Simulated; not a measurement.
# YSi (quartet): SPW92, PBE, r2SCAN, PBE0, B3LYP, wB97M-V over vertical spin and charge gaps, def2-SVP, part 2 of 3

Earlier steps stand in the parts before.

## Step 14: r2SCAN, charge 1, quintet

File in.yaml:

```yaml
crystal:
  periodic: [false, false, false]
  atoms:
    - {symbol: Y, position_ang: [0.000000, 0.000000, 0.000000]}
    - {symbol: Si, position_ang: [0.000000, 0.000000, 2.663000]}
basis:
  gaussian: {orbitals: def2-SVP}
total_charge: 1
magnetization: {spin_polarized: true, initial_magnetization: 4}
hamiltonian: {xc: {name: r2SCAN}}
```

Launch:

```console
$ dft run in.yaml --threads 1 --pin off --events-out ev --progress --plain --max-ram 2393MiB
```

The program printed, shortened:

```text
Functional definition: r2SCAN
  name "r2SCAN"
  cite "Furness, Kaplan, Ning, Perdew & Sun, J. Phys. Chem. Lett. 11, 8208 (2020) doi:10.1021/acs.jpclett.0c02405"
  cite "Furness, Kaplan, Ning, Perdew & Sun, J. Phys. Chem. Lett. 11, 9248 (2020) doi:10.1021/acs.jpclett.0c03077"
  parent r2scan
[...]
485 factors; their error is unknown
[...]
mean field -8907.13265455 eV, -327.3310875833 hartree, gradient 1.4e-5 eV, S^2 6.001561; 14 other end points of the search recorded, 0 dependent functions left out
reference -8907.13267813 eV, -327.3310884499 hartree; 14, 10 occupied and 35, 39 virtual orbitals, 485 factors
Total energy: -8907.13267813 eV, -327.3310884499 hartree
```

It took 7.5 s on 1 thread of AMD EPYC 9R45, shared host.

From the report: ⟨S²⟩ of the determinant 6.002 (pure quintet: 6.00).

From charge 0, quartet: +6.149 eV.

## Step 15: PBE0, charge 0, quartet

File in.yaml:

```yaml
crystal:
  periodic: [false, false, false]
  atoms:
    - {symbol: Y, position_ang: [0.000000, 0.000000, 0.000000]}
    - {symbol: Si, position_ang: [0.000000, 0.000000, 2.663000]}
basis:
  gaussian: {orbitals: def2-SVP}
magnetization: {spin_polarized: true, initial_magnetization: 3}
hamiltonian: {xc: {name: PBE0}}
output: {orbitals: {seedname: orbitals}}
```

Launched as before.

The program printed, shortened:

```text
Functional definition: PBE0
  name "PBE0"
  cite "Adamo & Barone, J. Chem. Phys. 110, 6158 (1999) doi:10.1063/1.478522"
  cite "Perdew, Burke & Ernzerhof, Phys. Rev. Lett. 77, 3865 (1996) doi:10.1103/PhysRevLett.77.3865"
  parent pbe
[...]
481 factors; integrals over basis functions are off by at most 9.4e-4 eV
[...]
mean field -8910.14868411 eV, -327.4419246255 hartree, gradient 1.8e-5 eV, S^2 3.817173; 4 other end points of the search recorded, 0 dependent functions left out
reference -8910.14870978 eV, -327.4419255687 hartree; 14, 11 occupied and 35, 38 virtual orbitals, 481 factors
Total energy: -8910.14870978 eV, -327.4419255687 hartree
```

Wall time 1.4 s (1 thread of AMD EPYC 9R45, shared host).

From the report: ⟨S²⟩ of the determinant 3.817 (pure quartet: 3.75).

## Step 16: PBE0, charge 0, doublet

Edit in.yaml of step 15 so:

```diff
@@ -7,3 +7,3 @@
   gaussian: {orbitals: def2-SVP}
-magnetization: {spin_polarized: true, initial_magnetization: 3}
+magnetization: {spin_polarized: true, initial_magnetization: 1}
 hamiltonian: {xc: {name: PBE0}}
```

Same command.

The program printed, shortened:

```text
Functional definition: PBE0
  name "PBE0"
  cite "Adamo & Barone, J. Chem. Phys. 110, 6158 (1999) doi:10.1063/1.478522"
  cite "Perdew, Burke & Ernzerhof, Phys. Rev. Lett. 77, 3865 (1996) doi:10.1103/PhysRevLett.77.3865"
  parent pbe
[...]
481 factors; integrals over basis functions are off by at most 9.4e-4 eV
[...]
mean field -8909.98066508 eV, -327.4357500400 hartree, gradient 4.9e-6 eV, S^2 1.760626; 10 other end points of the search recorded, 0 dependent functions left out
reference -8909.98068899 eV, -327.4357509185 hartree; 13, 12 occupied and 36, 37 virtual orbitals, 481 factors
Total energy: -8909.98068899 eV, -327.4357509185 hartree
```

Run time: 8.5 s. Hardware: 1 thread of AMD EPYC 9R45, shared host.

From the report: ⟨S²⟩ of the determinant 1.761 (pure doublet: 0.75). The determinant is far from a pure spin state, so its energy mixes those of several spin states (harmless only where they are near-degenerate, as at dissociation).

From charge 0, quartet: +0.168 eV.

## Step 17: PBE0, charge 0, sextet

File in.yaml:

```yaml
crystal:
  periodic: [false, false, false]
  atoms:
    - {symbol: Y, position_ang: [0.000000, 0.000000, 0.000000]}
    - {symbol: Si, position_ang: [0.000000, 0.000000, 2.663000]}
basis:
  gaussian: {orbitals: def2-SVP}
magnetization: {spin_polarized: true, initial_magnetization: 5}
hamiltonian: {xc: {name: PBE0}}
output: {forces: true, orbitals: {seedname: orbitals}}
```

Same command.

The program printed, shortened:

```text
Functional definition: PBE0
  name "PBE0"
  cite "Adamo & Barone, J. Chem. Phys. 110, 6158 (1999) doi:10.1063/1.478522"
  cite "Perdew, Burke & Ernzerhof, Phys. Rev. Lett. 77, 3865 (1996) doi:10.1103/PhysRevLett.77.3865"
  parent pbe
[...]
481 factors; integrals over basis functions are off by at most 9.4e-4 eV
[...]
mean field -8909.36740533 eV, -327.4132131598 hartree, gradient 1.2e-5 eV, S^2 8.750993; 4 other end points of the search recorded, 0 dependent functions left out
[...]
reference -8909.36743438 eV, -327.4132142272 hartree; 15, 10 occupied and 34, 39 virtual orbitals, 481 factors
Total energy: -8909.36743438 eV, -327.4132142272 hartree
Atom 0 at     0.000000     0.000000     0.000000 Å, force    -0.000000     0.000000    -0.452551 eV/Å
Atom 1 at     0.000000     0.000000     2.663000 Å, force     0.000000    -0.000000     0.452551 eV/Å
Dipole moment:    -0.000000     0.000000    -0.732293 e Å
```

Run time: 1.6 s. Hardware: 1 thread of AMD EPYC 9R45, shared host.

From the report: ⟨S²⟩ of the determinant 8.751 (pure sextet: 8.75).

From charge 0, quartet: +0.781 eV.

## Step 18: PBE0, charge 1, triplet

File in.yaml:

```yaml
crystal:
  periodic: [false, false, false]
  atoms:
    - {symbol: Y, position_ang: [0.000000, 0.000000, 0.000000]}
    - {symbol: Si, position_ang: [0.000000, 0.000000, 2.663000]}
basis:
  gaussian: {orbitals: def2-SVP}
total_charge: 1
magnetization: {spin_polarized: true, initial_magnetization: 2}
hamiltonian: {xc: {name: PBE0}}
output: {orbitals: {seedname: orbitals}}
```

The command is unchanged.

The program printed, shortened:

```text
Functional definition: PBE0
  name "PBE0"
  cite "Adamo & Barone, J. Chem. Phys. 110, 6158 (1999) doi:10.1063/1.478522"
  cite "Perdew, Burke & Ernzerhof, Phys. Rev. Lett. 77, 3865 (1996) doi:10.1103/PhysRevLett.77.3865"
  parent pbe
[...]
481 factors; integrals over basis functions are off by at most 9.4e-4 eV
[...]
mean field -8903.89650630 eV, -327.2121613287 hartree, gradient 1.3e-5 eV, S^2 2.010489; 4 other end points of the search recorded, 0 dependent functions left out
reference -8903.89654197 eV, -327.2121626394 hartree; 13, 11 occupied and 36, 38 virtual orbitals, 481 factors
Total energy: -8903.89654197 eV, -327.2121626394 hartree
```

It took 1.5 s on 1 thread of AMD EPYC 9R45, shared host.

From the report: ⟨S²⟩ of the determinant 2.010 (pure triplet: 2.00).

From charge 0, quartet: +6.252 eV.

## Step 19: PBE0, charge 1, quintet

Edit in.yaml of step 18 so:

```diff
@@ -8,3 +8,3 @@
 total_charge: 1
-magnetization: {spin_polarized: true, initial_magnetization: 2}
+magnetization: {spin_polarized: true, initial_magnetization: 4}
 hamiltonian: {xc: {name: PBE0}}
```

The command is unchanged.

The program printed, shortened:

```text
Functional definition: PBE0
  name "PBE0"
  cite "Adamo & Barone, J. Chem. Phys. 110, 6158 (1999) doi:10.1063/1.478522"
  cite "Perdew, Burke & Ernzerhof, Phys. Rev. Lett. 77, 3865 (1996) doi:10.1103/PhysRevLett.77.3865"
  parent pbe
[...]
481 factors; integrals over basis functions are off by at most 9.4e-4 eV
[...]
mean field -8903.84934803 eV, -327.2104282944 hartree, gradient 1.1e-5 eV, S^2 6.000899; 2 other end points of the search recorded, 0 dependent functions left out
reference -8903.84938415 eV, -327.2104296215 hartree; 14, 10 occupied and 35, 39 virtual orbitals, 481 factors
Total energy: -8903.84938415 eV, -327.2104296215 hartree
```

It took 1.6 s on 1 thread of AMD EPYC 9R45, shared host.

From the report: ⟨S²⟩ of the determinant 6.001 (pure quintet: 6.00).

From charge 0, quartet: +6.299 eV.

The fields below are evaluated on a grid from the run's orbitals.

Frontier orbitals at PBE0/def2-SVP (alpha spin), with the share of their density that lies nearest to each atom:

```
orbital  energy (eV)            lies on
 HOMO-1       -10.74  Si2 73 %; Y1 27 %
   HOMO        -9.84            Y1 96 %
   LUMO        -7.33            Y1 98 %
```

ELF in a plane through or near 2 of the atoms.

Ten even steps from '0' (0.00) to '9' (0.91):
```
0000001222110000000000000000
0000123443211111122111000000
0000123443211222333332110000
0000112222111234566654321000
0000111111111245677765421000
0000000122111257888888642100
0000001466521268887899863100
0000015899962268621159985210
0000148987885367236327996310
0000269940596365277825997310
0000269940596365275825997310
0000148986885367247426996310
0000025799862268621259985210
0000001466521268876799863100
0000000122111257888888642100
0000111111111245677765421000
0000112222111234566654321000
0000123443211222333332110000
0000123443211111112111000000
0000001222110000000000000000
```
The map spans 7.9 Å across and 5.2 Å up, centred on the molecule. Atoms in the plane (x, y in Å): Y1 (-1.3, 0.0), Si2 (1.3, 0.0).

On the surface of density 0.002 e/bohr³ the electrostatic potential runs from 4.15 V near Si2 to 9.91 V near Y1.

The spin density lies nearest to Si2 56 %; Y1 44 %.

## Step 20: B3LYP, charge 0, quartet

File in.yaml:

```yaml
crystal:
  periodic: [false, false, false]
  atoms:
    - {symbol: Y, position_ang: [0.000000, 0.000000, 0.000000]}
    - {symbol: Si, position_ang: [0.000000, 0.000000, 2.663000]}
basis:
  gaussian: {orbitals: def2-SVP}
magnetization: {spin_polarized: true, initial_magnetization: 3}
hamiltonian: {xc: {name: B3LYP}}
```

Launched as before.

The program printed, shortened:

```text
Functional definition: B3LYP
  name "B3LYP"
  cite "Stephens, Devlin, Chabalowski & Frisch, J. Phys. Chem. 98, 11623 (1994) doi:10.1021/j100096a001"
  cite "Becke, Phys. Rev. A 38, 3098 (1988) doi:10.1103/PhysRevA.38.3098"
  cite "Lee, Yang & Parr, Phys. Rev. B 37, 785 (1988) doi:10.1103/PhysRevB.37.785"
  cite "Vosko, Wilk & Nusair, Can. J. Phys. 58, 1200 (1980) doi:10.1139/p80-159"
[...]
481 factors; integrals over basis functions are off by at most 9.4e-4 eV
[...]
mean field -8914.61208215 eV, -327.6059514780 hartree, gradient 1.2e-5 eV, S^2 3.783121; 4 other end points of the search recorded, 0 dependent functions left out
reference -8914.61225987 eV, -327.6059580089 hartree; 14, 11 occupied and 35, 38 virtual orbitals, 481 factors
Total energy: -8914.61225987 eV, -327.6059580089 hartree
```

It took 1.2 s on 1 thread of AMD EPYC 9R45, shared host.

From the report: ⟨S²⟩ of the determinant 3.783 (pure quartet: 3.75).

## Step 21: B3LYP, charge 0, doublet

Edit in.yaml of step 20 so:

```diff
@@ -7,3 +7,3 @@
   gaussian: {orbitals: def2-SVP}
-magnetization: {spin_polarized: true, initial_magnetization: 3}
+magnetization: {spin_polarized: true, initial_magnetization: 1}
 hamiltonian: {xc: {name: B3LYP}}
```

The command is unchanged.

The program printed, shortened:

```text
Functional definition: B3LYP
  name "B3LYP"
  cite "Stephens, Devlin, Chabalowski & Frisch, J. Phys. Chem. 98, 11623 (1994) doi:10.1021/j100096a001"
  cite "Becke, Phys. Rev. A 38, 3098 (1988) doi:10.1103/PhysRevA.38.3098"
  cite "Lee, Yang & Parr, Phys. Rev. B 37, 785 (1988) doi:10.1103/PhysRevB.37.785"
  cite "Vosko, Wilk & Nusair, Can. J. Phys. 58, 1200 (1980) doi:10.1139/p80-159"
[...]
481 factors; integrals over basis functions are off by at most 9.4e-4 eV
[...]
mean field -8914.47813522 eV, -327.6010290190 hartree, gradient 2.6e-6 eV, S^2 1.756802; 13 other end points of the search recorded, 0 dependent functions left out
reference -8914.47831090 eV, -327.6010354752 hartree; 13, 12 occupied and 36, 37 virtual orbitals, 481 factors
Total energy: -8914.47831090 eV, -327.6010354752 hartree
```

It took 9 s on 1 thread of AMD EPYC 9R45, shared host.

From the report: ⟨S²⟩ of the determinant 1.757 (pure doublet: 0.75). The determinant is far from a pure spin state, so its energy mixes those of several spin states (harmless only where they are near-degenerate, as at dissociation).

From charge 0, quartet: +0.134 eV.

## Step 22: B3LYP, charge 0, sextet

Edit in.yaml of step 21 so:

```diff
@@ -7,3 +7,3 @@
   gaussian: {orbitals: def2-SVP}
-magnetization: {spin_polarized: true, initial_magnetization: 1}
+magnetization: {spin_polarized: true, initial_magnetization: 5}
 hamiltonian: {xc: {name: B3LYP}}
```

Same command.

The program printed, shortened:

```text
Functional definition: B3LYP
  name "B3LYP"
  cite "Stephens, Devlin, Chabalowski & Frisch, J. Phys. Chem. 98, 11623 (1994) doi:10.1021/j100096a001"
  cite "Becke, Phys. Rev. A 38, 3098 (1988) doi:10.1103/PhysRevA.38.3098"
  cite "Lee, Yang & Parr, Phys. Rev. B 37, 785 (1988) doi:10.1103/PhysRevB.37.785"
  cite "Vosko, Wilk & Nusair, Can. J. Phys. 58, 1200 (1980) doi:10.1139/p80-159"
[...]
481 factors; integrals over basis functions are off by at most 9.4e-4 eV
[...]
mean field -8913.56646292 eV, -327.5675256801 hartree, gradient 1.6e-5 eV, S^2 8.750711; 10 other end points of the search recorded, 0 dependent functions left out
reference -8913.56665010 eV, -327.5675325587 hartree; 15, 10 occupied and 34, 39 virtual orbitals, 481 factors
Total energy: -8913.56665010 eV, -327.5675325587 hartree
```

Wall time 3.9 s (1 thread of AMD EPYC 9R45, shared host).

From the report: ⟨S²⟩ of the determinant 8.751 (pure sextet: 8.75).

From charge 0, quartet: +1.046 eV.

## Step 23: B3LYP, charge 1, triplet

Edit in.yaml of step 22 so:

```diff
@@ -7,3 +7,4 @@
   gaussian: {orbitals: def2-SVP}
-magnetization: {spin_polarized: true, initial_magnetization: 5}
+total_charge: 1
+magnetization: {spin_polarized: true, initial_magnetization: 2}
 hamiltonian: {xc: {name: B3LYP}}
```

Launched as before.

The program printed, shortened:

```text
Functional definition: B3LYP
  name "B3LYP"
  cite "Stephens, Devlin, Chabalowski & Frisch, J. Phys. Chem. 98, 11623 (1994) doi:10.1021/j100096a001"
  cite "Becke, Phys. Rev. A 38, 3098 (1988) doi:10.1103/PhysRevA.38.3098"
  cite "Lee, Yang & Parr, Phys. Rev. B 37, 785 (1988) doi:10.1103/PhysRevB.37.785"
  cite "Vosko, Wilk & Nusair, Can. J. Phys. 58, 1200 (1980) doi:10.1139/p80-159"
[...]
481 factors; integrals over basis functions are off by at most 9.4e-4 eV
[...]
mean field -8908.35941909 eV, -327.3761703487 hartree, gradient 1.1e-5 eV, S^2 2.034058; 9 other end points of the search recorded, 0 dependent functions left out
reference -8908.35962247 eV, -327.3761778228 hartree; 13, 11 occupied and 36, 38 virtual orbitals, 481 factors
Total energy: -8908.35962247 eV, -327.3761778228 hartree
```

It took 4.4 s on 1 thread of AMD EPYC 9R45, shared host.

From the report: ⟨S²⟩ of the determinant 2.034 (pure triplet: 2.00).

From charge 0, quartet: +6.253 eV.

(Continued in part 3 of 3.)
